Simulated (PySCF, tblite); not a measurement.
# ethyl isobutanoate (C₆H₁₂O₂): geometry, infrared bands, NMR shifts and electronic excitations

What infrared bands, NMR shifts and electronic excitations should ethyl isobutanoate (C₆H₁₂O₂) (`CCOC(=O)C(C)C`) show?

The runs use tblite 0.8.0 and PySCF 2.14.0, with density-fitted response routines of our own; the level of theory stands in each step. All values are computed, except where a source is named. Atoms are numbered from 0 throughout.

## Step 1: The molecule as given

20 atoms, charge 0, multiplicity 1; geometry from: GFN2-xTB.

Bonds of the start (Å): C0–C1 1.52, C1–O2 1.43, O2–C3 1.34, C3–O4 1.20, C3–C5 1.52, C5–C6 1.52, C5–C7 1.53, C0–H8 1.09, C0–H9 1.09, C0–H10 1.09, C1–H11 1.09, C1–H12 1.09, C5–H13 1.09, C6–H14 1.09, C6–H15 1.09, C6–H16 1.09, C7–H17 1.09, C7–H18 1.09, C7–H19 1.09.

## Step 2: Harmonic vibrations with GFN2-xTB

What the job is given:

```
{"job": {"kind": "ir", "xc": "GFN2-xTB", "basis": "xTB"}, "charge": 0, "multiplicity": 1}
C      3.110501    -0.030491    -0.173883
C      2.024203    -1.015182    -0.581068
O      0.802130    -0.753480     0.111106
C     -0.042842     0.122864    -0.444671
O      0.165529     0.692748    -1.482426
C     -1.305127     0.248219     0.389655
C     -1.965025     1.602320     0.155176
C     -2.238981    -0.900013    -0.007196
H      2.824486     0.977495    -0.463768
H      3.259523    -0.059273     0.902719
H      4.041880    -0.289107    -0.669246
H      2.297127    -2.036992    -0.308293
H      1.839272    -0.950885    -1.658310
H     -1.026601     0.132113     1.440859
H     -1.323455     2.408077     0.503522
H     -2.912877     1.654909     0.684947
H     -2.143739     1.746102    -0.907487
H     -2.500857    -0.821589    -1.060023
H     -1.758170    -1.860309     0.163983
H     -3.152125    -0.856848     0.581974
```

**Question.** This job is followed by: PBE0-D3(BJ)/def2-SVP geometry optimisation, gas phase; GIAO PBE0/pcSseg-1 NMR shielding, non-relativistic, gas phase; TDDFT CAM-B3LYP/def2-SVPD, vertical, gas phase, core orbitals frozen in the response; GIAO PBE/pcSseg-1 NMR shielding, non-relativistic, gas phase. What will the session give for the following? strongest single infrared mode (GFN2-xTB); zero-point energy (GFN2-xTB); point group; rotational constants (main isotopes); 13C shifts against TMS (PBE0/pcSseg-1, means over atoms taken as alike); 1H shifts against TMS (PBE0/pcSseg-1, means over atoms taken as alike); 17O shifts against H2O (PBE0/pcSseg-1); lowest singlet (CAM-B3LYP/def2-SVPD); brightest single state of those computed; lowest triplet; vertical ionisation energy (ΔSCF); range of the shift of O2.

As calculated:

| quantity | value |
| --- | --- |
| strongest single infrared mode (GFN2-xTB) | 1780 cm⁻¹, 385 km/mol |
| zero-point energy (GFN2-xTB) | 107.6 kcal/mol |
| point group | C1 |
| rotational constants (main isotopes) | 4.07, 1.19, 1.04 GHz |
| 13C shifts against TMS (PBE0/pcSseg-1, means over atoms taken as alike) | 181.4, 60.7, 35.8, 20.4, 16.0 ppm |
| 1H shifts against TMS (PBE0/pcSseg-1, means over atoms taken as alike) | 4.07, 2.20, 1.20, 1.12 ppm |
| 17O shifts against H2O (PBE0/pcSseg-1) | 426.3, 213.2 ppm |
| lowest singlet (CAM-B3LYP/def2-SVPD) | 5.92 eV (210 nm), f = 0.001 |
| brightest single state of those computed | state 3, 8.09 eV, f = 0.115 |
| lowest triplet | 5.40 eV |
| vertical ionisation energy (ΔSCF) | 10.15 eV |
| range of the shift of O2 | 213.2 to 230.1 ppm |

**Reading.** All 54 modes are real, so the xTB geometry is a minimum. The strongest single mode, at 1780 cm⁻¹, moves mainly C3 and O4. GFN2-xTB is a fitted tight-binding method: band positions and strengths are rough. Its intensities can rank the bands wrongly. Relaxing lowered the energy by 0.048 eV in 7 steps; the close pair that moved most is C0–H10, from 1.086 to 1.101 Å. No frequency check was run at this level, so the end point may be a saddle. The most deshielded hydrogen is H11, H12 (mean) (hydrogen on an sp3 CH2 bonded to O), at 4.07 ppm: its carbon carries O, an electronegative neighbour. At PBE0/pcSseg-1: The widest tensor belongs to O4: span 717 ppm, with a paramagnetic part of -497 ppm. The lowest singlet, at 5.92 eV, is HOMO→LUMO+1 0.56, HOMO→LUMO 0.32 and is weak; of the 10 states computed, the strongest absorption comes from state 3 at 8.09 eV. The lowest triplet lies 0.52 eV below the lowest singlet (triplets in Tamm-Dancoff, singlets in full TDDFT). The orbital energy would give 9.37 eV for ionisation, ΔSCF gives 10.15 eV. The dipole moment, 1.85 D, compares with 2.10 D measured (one conformer here). In ppm, O2 moves most: its shift spreads over 16.8 ppm, from 213.2 (PBE0/pcSseg-1) to 230.1 (PBE/pcSseg-1).

**Sources of the measured values.**

From Muller, Mokrushina, Arlt, J. Chem. Eng. Data 57 (2012) 1231, supporting information: dipole moment (phase not stated) 2.1 D.

Wall time of the runs with 20 atoms in the input, where recorded: PBE0/pcSseg-1 NMR shielding, 30 s; PBE/pcSseg-1 NMR shielding, 49 s; PBE0-D3(BJ)/def2-SVP geometry optimisation, 95 s; TDDFT CAM-B3LYP/def2-SVPD, 4.9 min. They ran on one thread (processor not recorded). Each time covers all that its run computed.
